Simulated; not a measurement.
# MnS (F-43m): energies of magnetic orders, part 3 of 3

Which of a few magnetic orders of MnS (F-43m) is lowest at one geometry?

DFT PBE+U (U_eff = 3.9 eV on Mn 3d), scalar-relativistic, plane waves, PAW.

## Step 7: Seeking zero pressure in the chosen order

Input file input.yaml:

```yaml
crystal:
  lattice:
    - [0.0, 2.873125845, -2.873125845]
    - [0.0, 2.873125845, 2.873125845]
    - [5.74625169, 0.0, 0.0]
  atoms:
    - { symbol: Mn, position: [0.0, 0.0, 0.0], spin: 4.8 }
    - { symbol: S, position: [0.0, 0.5, 0.25] }
    - { symbol: Mn, position: [0.5, 0.5, 0.5], spin: -4.8 }
    - { symbol: S, position: [0.5, 1.0, 0.75] }
basis:
  ecutwfc: 420
  ecutrho_ratio: 4
kpoints:
  mp_grid: { grid: [6, 6, 4] }
hamiltonian:
  xc: pbe
  hubbard: { sites: [{ species: Mn, l: d, u_eff: 3.9 }] }
scf:
  occupations: { method: gaussian, width: 0.05 }
  lower_state_search: "off"
output:
  forces: true
  stress: true
  eigenvalues: true
  populations: true
magnetization:
  spin_polarized: true
relax:
  f_tol: 0.01
  max_steps: 30
  cell: { stress_tol: 0.05 }
checkpoint:
  read: start.run
  write: ck
  compress: false
  write_wavefunctions: false
  write_every: 100000
```

start.run is the folder with the converged state of an earlier run on this cell.

Launch:

```sh
$ dft run input.yaml --threads 4 --pin off --max-ram 10240MiB --backend cpu --events-out ev --progress --plain --runs-dir out
```

The log of the run:

```text
Warning: checkpoint.read: spin seed differs: saved db46e06461ac…, current 40d27b7929e7…; the loaded state replaces the seed-built initial guess (but the starting_ns of a DFT+U solve that opens without the state's occupation matrices), so the run may converge into the producing seed's basin, or, where the symmetry group that follows from this deck's starting moments and starting_ns does not hold the saved magnetisation, lose that magnetisation at its first build. Where atoms have moved since the state was saved, this difference can also decide whether moments are moved with them. A self-consistent run of this deck without the state starts from its starting moments and, under a DFT+U term, its starting_ns
Warning: RAYON_NUM_THREADS=4 ignored (pool sized by the plan → 4); use --threads N
Mn: projections on atomic orbitals take those of the free atom [Ne] 3s2 3p6 3d5 4s2, of charge +0.00 (hamiltonian.pseudopotentials.projection_atoms); the dataset's partial waves leave at most 9.0e-7 of an orbital's norm unspanned inside its sphere
S: projections on atomic orbitals take those of the free atom [Ne] 3s2 3p4, of charge +0.00 (hamiltonian.pseudopotentials.projection_atoms); the dataset's partial waves leave at most 1.6e-7 of an orbital's norm unspanned inside its sphere
Engine: dft, x86_64-unknown-linux-gnu
Pseudopotentials: kind: paw
Pseudopotential: Mn, paw, valence charge 15, recommended cutoff 420 eV (normal), Mn.paw
Pseudopotential: S, paw, valence charge 6, recommended cutoff 420 eV (normal), S.paw
Functional definition: PBE
  parameter kappa = 0.804
  parameter beta = 0.06672455060314922
  exchange = pbe_x(kappa = kappa, mu = beta*pi^2/3)
  correlation = pbe_c(beta = beta)
Crystal: 4 atoms, lattice volume = 94.869 Å³
Basis set: ecut = 420 eV, 1875 PW (Γ), exchange–correlation on 60×60×80 points (8 copies of the dense FFT grid, shifted against one another)
Bands: 31, of which v1, the nominal top of the filled ones, is band 21 counted from 1 (20 counted from 0)
Symmetry: 8 space group operations
Space group: P-4m2 (ITA 115), of the structure as read, at distance tolerance 4.6e-5 Å
Magnetic group: BNS 115.290 (UNI 950), of the structure as read, at distance tolerance 4.6e-5 Å
k-points: 30 of 144 (time reversal used)
Non-local potential: Mn, projectors of the file, l = 0: 3, l = 1: 2, l = 2: 3, l = 3: 1
Non-local potential: S, projectors of the file, l = 0: 2, l = 1: 2, l = 2: 2
PAW form: soft (Blöchl's): semilocal exchange-correlation on the pseudo side does not see the compensation charge
PAW one-centre angular grid: Mn, 590 points (default); XC on 64 Gauss nodes
PAW one-centre angular grid: S, 110 points (default); XC on 64 Gauss nodes
Initial density: read from a saved state, or passed on in memory by an earlier SCF of this step, an earlier step, the calling program or the single point that the run made first
Starting moments: Σ|m| = 9.6 μB on 2 of 4 sites; this step starts from the density that it was given
Initial wavefunctions: pseudopotential atomic-orbital guess
Functional: x = pbe(κ = 0.804, μ = 0.2195149727645171), c = pbe(β = 0.06672455060314922)
the translation (0.5, 0.5, 0.5) carries every atom to within crystal.symmetry.tolerance of an atom of its element with the starting moment reversed, but both spin channels are solved: the run starts from a saved state that isn't shown to keep it, or this solve from the single point that its walk made first
iter 1 solved again at ethr=2.05e-7 eV; its pass at ethr=3.10e-3 eV (dr2=8.62e-5 eV) is discarded
SCF iter   1: F=—  HF=-9602.592273 eV  |F-HF|=—  |Δ(HF+E_count)|=         —  Δρ=4.01e-6 (↑4.01e-6 ↓3.98e-6)  dr2=6.35e-8  dr2_m=2.27e-9  M=0.000 μB ∫|m|=9.743 μB  β_m=0.30  ethr=2.05e-7  ⟨swp⟩=3.0  Hψ=12062  notcnv=0
preconditioner: auto → Resta (q_TF=auto, 2.382 Å⁻¹)  ε∞=5.2  [insulator: Δε(μ)=2.568 eV  Ē_g=9.494 eV  σ=0.050 eV  W_gap=1.00  n_scr=20 (ndim 8)  ℏωp=19.4 eV  f_vac=0.059  D(μ)=0.00/eV (n_scr^D=0)  ε∞_Penn≈5.2]
spin=Collinear: Resta preconditioning applied to the charge; magnetization (m = ρ↑ − ρ↓) channel mixes plain (no charge-response kernel on spin).
SCF iter   2: F=-9602.592273 eV  HF=-9602.592273 eV  |F-HF|=3.84e-8  |Δ(HF+E_count)|=   1.75e-8  Δρ=2.28e-6 (↑2.28e-6 ↓2.27e-6)  dr2=2.83e-8  dr2_m=4.04e-10  M=0.000 μB ∫|m|=9.743 μB  ethr=1.51e-10  ⟨swp⟩=6.2  Hψ=8288  notcnv=0
SCF 1 converged in 2 iterations: F = -9602.592273 eV  dr2 = 2.83e-8
relax step   1: F+E_penalty+E_count = -9602.59227265 eV  Δ(F+E_penalty+E_count) = +0.000e0 eV  max|allowed force component| = 5.766e-8 eV/Å  Δτ_max = 0.0000 Å  P = -1.396 GPa  Ω = 94.869 Å³  (2 SCF iters, dr2 threshold 1.00e-7 eV, accepted)
[... 15 lines left out ...]
relax step   2: F+E_penalty+E_count = -9602.60378170 eV  Δ(F+E_penalty+E_count) = -1.151e-2 eV  max|allowed force component| = 1.167e-6 eV/Å  Δτ_max = 0.0000 Å  P = -0.366 GPa  Ω = 92.976 Å³  energy of the carried Pulay correction = +3.851e-4 eV  (6 SCF iters, dr2 threshold 4.00e-7 eV, accepted)
[... 12 lines left out ...]
relax step   3: F+E_penalty+E_count = -9602.60499924 eV  Δ(F+E_penalty+E_count) = -1.218e-3 eV  max|allowed force component| = 1.322e-6 eV/Å  Δτ_max = 0.0000 Å  P = +0.034 GPa  Ω = 92.281 Å³  energy of the carried Pulay correction = +5.288e-4 eV  (5 SCF iters, dr2 threshold 4.00e-7 eV, accepted)
[... 12 lines left out ...]
relax step   4: F+E_penalty+E_count = -9602.60507213 eV  Δ(F+E_penalty+E_count) = -7.289e-5 eV  max|allowed force component| = 1.339e-6 eV/Å  Δτ_max = 0.0000 Å  P = -0.007 GPa  Ω = 92.339 Å³  energy of the carried Pulay correction = +5.172e-4 eV  (5 SCF iters, dr2 threshold 1.07e-8 eV, accepted)
[... 11 lines left out ...]
relax step   5: F+E_penalty+E_count = -9602.60455470 eV  Δ(F+E_penalty+E_count) = +5.174e-4 eV  max|allowed force component| = 1.214e-6 eV/Å  Δτ_max = 0.0000 Å  P = -0.005 GPa  Ω = 92.339 Å³  stress off target by 7.00e-3 GPa  SCF on the basis re-selected at this cell (its energy is not comparable with the rows above)  (5 SCF iters)
basis re-selected at this cell: Δ(F+E_penalty+E_count) = +5.174e-4 eV, ΔP = +0.002 GPa vs the last step (what re-selecting the basis moved, of the pressure what is left beyond the Pulay correction that the steps carried, after the strain that the cell walked since its last selection, with what the two solves' SCF thresholds leave and, on support functions, any second-order correction that the steps lacked; it is no measure of the basis error at this ecutwfc). This SCF's stress stands 7.00e-3 GPa from its target on what of the cell is left free (relax.cell.stress_tol is 5.00e-2 GPa) and its largest allowed force component is 1.21e-6 eV/Å (relax.f_tol is 1.00e-2 eV/Å): within both
SCF converged after 5 iterations
Magnetization: 0.0000 μB (21.0000 up, 21.0000 down)
Absolute magnetization: 9.7065 μB (∫|ρ↑−ρ↓|, with the PAW one-centre terms)
Spin contamination: 4.9498 ħ² per cell (⟨S²⟩ above its minimum at these occupations)
Per-site moments (μB) at R_I (Å): [(4.334476797793981, 1.0172369726511015), (-1.3514231072024785e-8, 1.017236912591568), (-4.334476619119655, 1.017236912591568), (-1.3514230726868976e-8, 1.017236912591568)]
Free energy (F): -9602.604555 eV
Harris-Foulkes:  -9602.604555 eV  (|F-HF|=7.09e-11)
Internal energy: -9602.604555 eV  (E = F + TS)
E sigma→0 (E₀):  -9602.604555 eV
Fermi energy:    6.787600 eV
--- Per-component energies (eV) ---
  E_band       = -759.696700
  E_kinetic    = 806.708623
  E_local      = -5677.066523  (includes V_loc(G=0)·N_el)
  E_nonlocal   = 560.560951
  E_hartree    = 2324.701370
  E_xc         = -414.883470
  E_vxc        = -456.694499  (∫ρ·V_xc dr)
  E_hubbard    = 1.178984  (on-site DFT+U / exact-exchange correction)
  E_vhub       = -18.150844  (the Hubbard potential's part of the band-sum identity)
  E_paw        = -3812.861881  (= ΣΔE_a)
  E_vpaw       = -624.457216  (= ΣTr[D̂ρ^β])
  E_aug_tail   = -0.000016  (compensation charges beyond the density's cutoff)
  E_ewald      = -3390.942593
  E_smearing   = -0.000000  (= −TS)
  E_closure    = 0.000000  (closes the sum)
  Σ components = -9602.604555   (vs F -9602.604555, Δ=0.00e0)
--- Forces (eV/Å), atoms counted from 1 ---
  atom   1  Mn     0.00000000     0.00000000    -0.00000000
  atom   2  S     -0.00000121    -0.00000000     0.00000000
  atom   3  Mn     0.00000000     0.00000000    -0.00000000
  atom   4  S      0.00000121    -0.00000000     0.00000000
  max |Σ_I F_I| component: 1.39e-17 eV/Å
--- Stress (GPa, compression-positive) ---
       -0.007000      -0.000000       0.000000
       -0.000000      -0.004642       0.000000
        0.000000       0.000000      -0.004642
  P = ⅓ Tr σ = -0.0054 GPa (-0.054 kbar)
--- Band table (eV; the first three rows and the last of 60) ---
  k-point 0 ↑: bands = ["-75.4753", "-70.5831", "-44.2219", "-44.2067", "-44.2067", "-39.4142", "-39.4110", "-39.4110", "-6.5045", "-5.7233", "0.8553", "0.9247", "0.9247", "1.1180", "1.5957", "2.7027", "3.7090", "3.7090", "5.1923", "5.4551", "5.4551", "8.1195", "9.0203", "9.1848", "9.5944", "10.3855", "10.3855", "11.2068", "11.9845", "13.0736", "13.0736"]
[... 3 lines left out ...]
Occupation matrices written to <dir>
--- Relaxed structure (4 steps of the walk, 4 accepted, 1 SCFs on fresh bases) ---
  F+E_penalty+E_count = -9602.60455470 eV   max|allowed force component| = 1.214e-6 eV/Å   (the final SCF, on the basis selected at the relaxed cell)
  cell:  # Å, volume = 92.3390 Å³
    - [-2.2748621977090652e-35, 2.8629414830124498, -2.8629414830124498]
    - [-5.23218305473086e-34, 2.8629414830124498, 2.8629414830124498]
    - [5.632877521956086, -5.459669274501767e-34, -5.004696834959954e-34]
  atoms:
    - { symbol: Mn, position: [-6.546148908126435e-36, -3.796766366713334e-35, 2.5737787947340145e-85] }
    - { symbol: S, position: [0.0, 0.5, 0.2500000226321365] }
    - { symbol: Mn, position: [0.5, 0.5, 0.5] }
    - { symbol: S, position: [0.5, 1.0, 0.7499999773678636] }
--- Löwdin populations: 4 sites ---
  site symbol       q [e]    m [muB]
     0     Mn     13.8554     4.7177
     1      S      6.9992    -0.0000
     2     Mn     13.8554    -4.7177
     3      S      6.9992    -0.0000
  spilling = 0.006923 (of n_electrons = 42.000000)
```

It took 16 s on 4 threads of Intel Xeon Platinum 8223CL at 3.00GHz (Skylake/Cascade Lake), shared host; peak memory 0.57 GiB.

How the relaxation went:

```csv
step,energy from step 1 (meV/atom),largest force component (eV/Å),pressure (GPa),volume (Å³/atom)
1,0.0,0.000,-1.40,23.717
2,-2.9,0.000,-0.37,23.244
3,-3.2,0.000,0.03,23.070
4,-3.2,0.000,-0.01,23.085
5,-3.1,0.000,-0.01,23.085
```

Step 1 is the start. Step 5 repeats the geometry before it on a plane-wave basis chosen anew for the final cell, which shifts the energy by +0.1 meV/atom. The run keeps the 8 symmetry operations that it found, so it can't reach a distortion that breaks them.

Result: volume 23.085 Å³/atom, pressure -0.01 GPa, mesh gap 2.66 eV, moments in the atoms' spheres Mn 4.33, -4.33 μB.

## Step 8: Results

This closing draws on all 3 parts.

| quantity | value |
| --- | --- |
| orders tried | 3 |
| lowest | antiferromagnetic, propagation vector (1, 0, 0) |
| largest moment there | 4.37 μB |
| next above it | antiferromagnetic, propagation vector (1/2, 1/2, 1/2), 7.9 meV/atom |
| volume in the chosen order | 23.08 Å³/atom at -0.01 GPa |

What this shows: Of the orders that kept their pattern, the lowest is: antiferromagnetic, propagation vector (1, 0, 0). The next lies 7.9 meV/atom higher. Under stress at this geometry, and so lower once relaxed: antiferromagnetic, propagation vector (1, 0, 0) (-1.4 GPa); antiferromagnetic, propagation vector (1/2, 1/2, 1/2) (-1.1 GPa). Only these orders were tried, at zero temperature; the one found in experiment may not be among them. Open d and f shells can converge to several self-consistent states; these numbers belong to the ones reached here.
